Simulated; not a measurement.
**CuI (F-43m): bands and what follows from them**

Aim: the bands of CuI (F-43m) near the Fermi level, with what follows from them: effective masses and transport coefficients.

The COD entry's cell or inner coordinates are ideal or old and differ from later refinements, so a difference from it is no clean test against experiment.

Method: DFT r²SCAN, scalar-relativistic, plane waves, PAW.

3 further runs of the same task are left out: 3 set aside as unsound or not needed.

## 1. The starting structure

The structure is cubic, space group F-43m (No. 216). Conventional cell: a = 6.063 Å, b = 6.063 Å, c = 6.063 Å, α = 90.00°, β = 90.00°, γ = 90.00°. Around Cu (site symmetry -43m) lie 4 I at 2.63 Å. I (site symmetry -43m) has 4 Cu at 2.63 Å as nearest neighbours.

Coordinates:

```xyz
2
Lattice="0.0000 3.0315 3.0315 3.0315 0.0000 3.0315 3.0315 3.0315 0.0000" Properties=species:S:1:pos:R:3 pbc="T T T"
Cu    4.5472    4.5472    4.5472
I     0.0000    0.0000    0.0000
```

The cell is the deposited one, not relaxed. An earlier run on this cell at r²SCAN gave -0.83 GPa at 27.859 Å³/atom (10×10×10 mesh), mesh gap 1.61 eV.

## 2. Bands on a fine mesh

File input.yaml:

```yaml
crystal:
  lattice:
    - [0.0, 3.0314995827, 3.0314995827]
    - [3.0314995827, 0.0, 3.0314995827]
    - [3.0314995827, 3.0314995827, 0.0]
  atoms:
    - { symbol: Cu, position: [0.75, 0.75, 0.75] }
    - { symbol: I, position: [0.0, 0.0, 0.0] }
basis:
  ecutwfc: 500
  ecutrho_ratio: 4
kpoints:
  mp_grid: { grid: [10, 10, 10] }
hamiltonian:
  xc: r2scan
scf:
  occupations: { method: gaussian, width: 0.05 }
output:
  forces: true
  stress: true
  eigenvalues: true
  eigenstates:
    nscf_kmesh: { grid: [18, 18, 18] }
    de_dk: true
    e_range: [-2.5, 4.11072191952]
  write_density: true
  write_potential: true
  elf: true
  volumetric_format: npy
```

Launch:

```bash
$ dft run input.yaml --threads 4 --pin off --max-ram 9216MiB --backend cpu --events-out ev --progress --plain --runs-dir out
```

The program printed:

```text
Warning: RAYON_NUM_THREADS=4 ignored (pool sized by the plan → 4); use --threads N
Engine: dft, x86_64-unknown-linux-gnu
Pseudopotentials: kind: paw
Pseudopotential: Cu, paw, valence charge 19, recommended cutoff 500 eV (meta_gga), Cu.paw
Pseudopotential: I, paw, valence charge 17, recommended cutoff 500 eV (meta_gga), I.paw
Functional definition: r2SCAN
  parameter k0 = 0.174
  parameter k1 = 0.065
  parameter a1 = 4.9479
  exchange = r2scan_x(k0 = k0, k1 = k1, a1 = a1)
  correlation = r2scan_c
Crystal: 2 atoms, lattice volume = 55.719 Å³
Basis set: ecut = 500 eV, 1411 PW (Γ), exchange–correlation on 128×128×128 points (64 copies of the dense FFT grid, shifted against one another)
Bands: 22, of which v1, the nominal top of the filled ones, is band 18 counted from 1 (17 counted from 0)
Symmetry: 24 space group operations
Space group: F-43m (ITA 216), of the structure as read, at distance tolerance 3.8e-5 Å
k-points: 47 of 1000 (time reversal used)
Non-local potential: Cu, projectors of the file, l = 0: 3, l = 1: 2, l = 2: 3, l = 3: 1
Non-local potential: I, projectors of the file, l = 0: 2, l = 1: 2, l = 2: 2, l = 3: 2
PAW form: soft (Blöchl's): semilocal exchange-correlation on the pseudo side does not see the compensation charge
PAW frozen core: Cu, regenerated for the run's functional (the file was generated under x = pbe(κ = 0.804, μ = 0.2195149727645171), c = pbe(β = 0.06672455060314922))
PAW frozen core: I, regenerated for the run's functional (the file was generated under x = pbe(κ = 0.804, μ = 0.2195149727645171), c = pbe(β = 0.06672455060314922))
PAW one-centre angular grid: Cu, 590 points (default); XC on 160 Gauss nodes
PAW one-centre angular grid: I, 590 points (default); XC on 160 Gauss nodes
Initial density: superposition of atomic densities (neutral atoms: chi_scale 0, normalization atom), corrected by the library's trained network
Initial wavefunctions: pseudopotential atomic-orbital guess
Functional: x = r2scan, c = r2scan; τ floored in thin density (d = 2e-4 eV/Å³)
SCF iter   1: F=—  HF=-14159.671193 eV  |F-HF|=—  |Δ(HF+E_count)|=         —  Δρ=2.36e-2  dr2=1.83e-1  dr2_τ=1.04e-3  ethr=1.77e-3  ⟨swp⟩=6.1  Hψ=5099  notcnv=0
preconditioner: auto → none  [insulator: Δε(μ)=1.823 eV  Ē_g=9.646 eV  σ=0.050 eV  W_gap=1.00  n_scr=14 (ndim 8)  ℏωp=21.1 eV  f_vac=0.182  D(μ)=0.00/eV (n_scr^D=0)  ε∞_Penn≈5.8]
SCF iter   2: F=—  HF=-14159.714835 eV  |F-HF|=—  |Δ(HF+E_count)|=   4.36e-2  Δρ=2.75e-2  dr2=2.80e-1  dr2_τ=1.60e-3  ethr=5.08e-4  ⟨swp⟩=3.0  Hψ=2620  notcnv=0
SCF iter   3: F=—  HF=-14159.644343 eV  |F-HF|=—  |Δ(HF+E_count)|=   7.05e-2  Δρ=2.50e-3  dr2=3.51e-3  dr2_τ=5.52e-5  ethr=5.08e-4  ⟨swp⟩=2.0  Hψ=1789  notcnv=0
SCF iter   4: F=—  HF=-14159.643407 eV  |F-HF|=—  |Δ(HF+E_count)|=   9.36e-4  Δρ=2.17e-3  dr2=1.72e-3  dr2_τ=3.93e-6  ethr=9.75e-6  ⟨swp⟩=2.0  Hψ=1621  notcnv=0
SCF iter   5: F=—  HF=-14159.643079 eV  |F-HF|=—  |Δ(HF+E_count)|=   3.28e-4  Δρ=7.16e-4  dr2=1.95e-4  dr2_τ=3.58e-7  ethr=4.78e-6  ⟨swp⟩=2.0  Hψ=1228  notcnv=0
SCF iter   6: F=—  HF=-14159.643043 eV  |F-HF|=—  |Δ(HF+E_count)|=   3.61e-5  Δρ=3.03e-5  dr2=5.51e-7  dr2_τ=3.26e-8  ethr=5.41e-7  ⟨swp⟩=2.0  Hψ=1287  notcnv=0
SCF iter   7: F=—  HF=-14159.643038 eV  |F-HF|=—  |Δ(HF+E_count)|=   5.10e-6  Δρ=5.45e-6  dr2=1.61e-8  dr2_τ=3.35e-10  ethr=1.53e-9  ⟨swp⟩=2.1  Hψ=1745  notcnv=0
SCF iter   8: F=—  HF=-14159.643038 eV  |F-HF|=—  |Δ(HF+E_count)|=   3.12e-9  Δρ=6.74e-7  dr2=1.30e-10  dr2_τ=5.45e-12  ethr=4.48e-11  ⟨swp⟩=2.0  Hψ=1694  notcnv=0
SCF iter   9: F=-14159.643038 eV  HF=-14159.643038 eV  |F-HF|=3.64e-12  |Δ(HF+E_count)|=  3.64e-12  Δρ=1.60e-7  dr2=7.42e-12  dr2_τ=6.58e-13  ethr=1.00e-12  ⟨swp⟩=8.1  Hψ=5894  notcnv=0
SCF 1 converged in 9 iterations: F = -14159.643038 eV  dr2 = 7.42e-12
NSCF: frozen V_eff on 195 k-points
SCF converged after 9 iterations
Free energy (F): -14159.643038 eV
Harris-Foulkes:  -14159.643038 eV  (|F-HF|=3.64e-12)
Internal energy: -14159.643038 eV  (E = F + TS)
E sigma→0 (E₀):  -14159.643038 eV
Fermi energy:    8.774113 eV
--- Per-component energies (eV) ---
  E_band       = -906.621333
  E_kinetic    = 488.856181
  E_local      = -7636.494502  (includes V_loc(G=0)·N_el)
  E_nonlocal   = 321.456974
  E_hartree    = 3554.712334
  E_xc         = -201.818559
  E_vxc        = -259.764526  (∫ρ·V_xc dr)
  E_paw        = -6531.995514  (= ΣΔE_a)
  E_vpaw       = -946.644024  (= ΣTr[D̂ρ^β])
  E_aug_tail   = 0.000128  (compensation charges beyond the density's cutoff)
  E_vtau       = 16.543686  (kinetic-family band-sum trace: ∫τ·v_τ [+ j·A + Jᵃ·Aᵃ] dr)
  E_ewald      = -4154.132024
  E_core_change = -0.228055  (= ΣΔE_core)
  E_smearing   = -0.000000  (= −TS)
  E_closure    = 0.000000  (closes the sum)
  Σ components = -14159.643038   (vs F -14159.643038, Δ=0.00e0)
--- Forces (eV/Å), atoms counted from 1 ---
  atom   1  Cu     0.00000000     0.00000000     0.00000000
  atom   2  I     -0.00000000     0.00000000    -0.00000000
  max |Σ_I F_I| component: 1.85e-17 eV/Å
--- Stress (GPa, compression-positive) ---
       -0.830298       0.000000      -0.000000
        0.000000      -0.830298       0.000000
        0.000000       0.000000      -0.830298
  P = ⅓ Tr σ = -0.8303 GPa (-8.303 kbar)
--- Band table (eV; the first three rows and the last of 47) ---
  k-point 0: bands = ["-107.2387", "-63.1112", "-63.1112", "-63.1112", "-38.7778", "-38.7778", "-38.7778", "-38.7701", "-38.7701", "-6.5591", "4.1664", "4.1664", "4.1664", "6.1358", "6.1358", "7.9679", "7.9679", "7.9679", "9.5786", "13.2313", "13.2313", "13.2313"]
  k-point 1: bands = ["-107.2387", "-63.1112", "-63.1112", "-63.1112", "-38.7778", "-38.7778", "-38.7778", "-38.7701", "-38.7701", "-6.5097", "3.9709", "4.1694", "4.1694", "6.1315", "6.1315", "7.5500", "7.8920", "7.8920", "10.0592", "13.1238", "13.3820", "13.3820"]
  k-point 2: bands = ["-107.2387", "-63.1112", "-63.1112", "-63.1112", "-38.7778", "-38.7777", "-38.7777", "-38.7700", "-38.7700", "-6.3751", "3.4605", "4.1761", "4.1761", "6.1258", "6.1258", "6.9612", "7.7061", "7.7061", "10.5901", "13.3871", "13.6851", "13.6851"]
  k-point 46: bands = ["-107.2387", "-63.1113", "-63.1113", "-63.1112", "-38.7779", "-38.7775", "-38.7771", "-38.7701", "-38.7698", "-5.7763", "2.5951", "3.3438", "3.9360", "6.0744", "6.0788", "6.2256", "6.3923", "6.7095", "12.4745", "12.5726", "14.9444", "15.0590"]
--- Fermi surface from the table of eigenstates not read: on its mesh, or on one of the eight of every second point, the electrons fill whole bands (an insulator's do; a metal wants a denser output.eigenstates.nscf_kmesh) ---
```

It took 21 s on 4 threads of Intel Xeon at 2.50GHz (Skylake/Cascade Lake), shared host; peak memory 0.59 GiB.

In short: volume 27.859 Å³/atom, pressure -0.83 GPa, gap on the mesh 1.61 eV.

Axes a, b and c in the maps are those of this run's conventional cell (a, b, c = 6.063, 6.063, 6.063 Å).

Density in a lattice plane of the grid's cell (edges 6.06 and 6.06 Å, at 0.000 of the third edge), which holds I.

Ten even steps from '0' (0.01 e/Å³) to '9' (19.11 e/Å³):
```
752000000000000000000025
210000000000000000000001
000000000000000000000000
000000000000000000000000
000000000000000000000000
000000000000000000000000
000000000000000000000000
000000000001210000000000
000000000025752000000000
000000000037973000000000
000000000025752000000000
000000000001210000000000
000000000000000000000000
000000000000000000000000
000000000000000000000000
000000000000000000000000
000000000000000000000000
210000000000000000000001
752000000000000000000025
973000000000000000000037
```
Columns run along the first of these edges and rows up along the second, over one cell in 24 and 20 even steps from the bottom left corner. Atoms in the plane (fractional): I at (0.00, 0.00), I at (0.50, 0.50).

ELF in the same plane.

Ten even steps from ' ' (0.01) to '@' (0.75):
```
::--++##%%@@##--..              ..--##@@%%##++--
++**##%%@@%%++::..              ..::++%%@@%%##**
%%%%%%@@%%**--..                  ..--**%%@@%%%%
@@@@@@%%++--........::------::........--++%%@@@@
####**==::......::==**######**==::......::==**##
----::........--++%%@@@@@@@@@@%%++--........::--
          ..--**%%@@%%%%%%%%%%@@%%**--..        
        ..::++%%@@%%##**++**##%%@@%%++::..      
        ..--##@@%%##++--::--++##%%@@##--..      
        ..==##@@%%##==--@@--==##%%@@##==..      
        ..--##@@%%##++--::--++##%%@@##--..      
        ..::++%%@@%%##**++**##%%@@%%++::..      
          ..--**%%@@%%%%%%%%%%@@%%**--..        
----::........--++%%@@@@@@@@@@%%++--........::--
####**==::......::==**######**==::......::==**##
@@@@@@%%++--........::------::........--++%%@@@@
%%%%%%@@%%**--..                  ..--**%%@@%%%%
++**##%%@@%%++::..              ..::++%%@@%%##**
::--++##%%@@##--..              ..--##@@%%##++--
@@--==##%%@@##==..              ..==##@@%%##==--
```
Columns run along the first of these edges and rows up along the second, over one cell in 24 and 20 even steps from the bottom left corner. Atoms in the plane (fractional): I at (0.00, 0.00), I at (0.50, 0.50).

Both are smooth fields of the valence electrons: close to the nuclei they are not physical.

Outside the cores ELF peaks at 0.71 beside I, off the lines to its neighbours, 1.2 Å from I.

ELF in the plane through atom 1 (Cu) and two of its nearest I neighbours, 7.2 Å on a side, that atom in the middle and its first bond to the right.

Ten even steps from ' ' (0.01) to '@' (0.87):
```
::........==**############++::            ........
::::....::**####******######==..                  
****--..::####**--..::++####**::                  
@@%%--..::####++..++..==**##**--                  
==--::..::####**==--==**####++..                  
........::++##############**--      ::==++++==--::
..........--++######**==::........==**##########**
            ..::--::............--######******####
              ......::==++==::..--####++--::==**##
              ....::--##@@##::..--####--::++::++##
              ......::==++==::..--####++--::==**##
::..            ........::::....--######****######
**==::            ..............::==##########++--
####==..                ..        ..------::......
####**--                              ......::--==
**####==                              ....::==%%@@
**####--                              ......--****
####++::      ::::----::..            ........::::
**--::..  ::==**######**++--..          ..........
```
Atoms in the plane (Å from the middle): Cu (-3.5, 2.5), Cu (0.0, 0.0), I (-0.9, 2.5), Cu (3.5, -2.5), I (2.6, 0.0).

(Continued in part 2 of 2.)
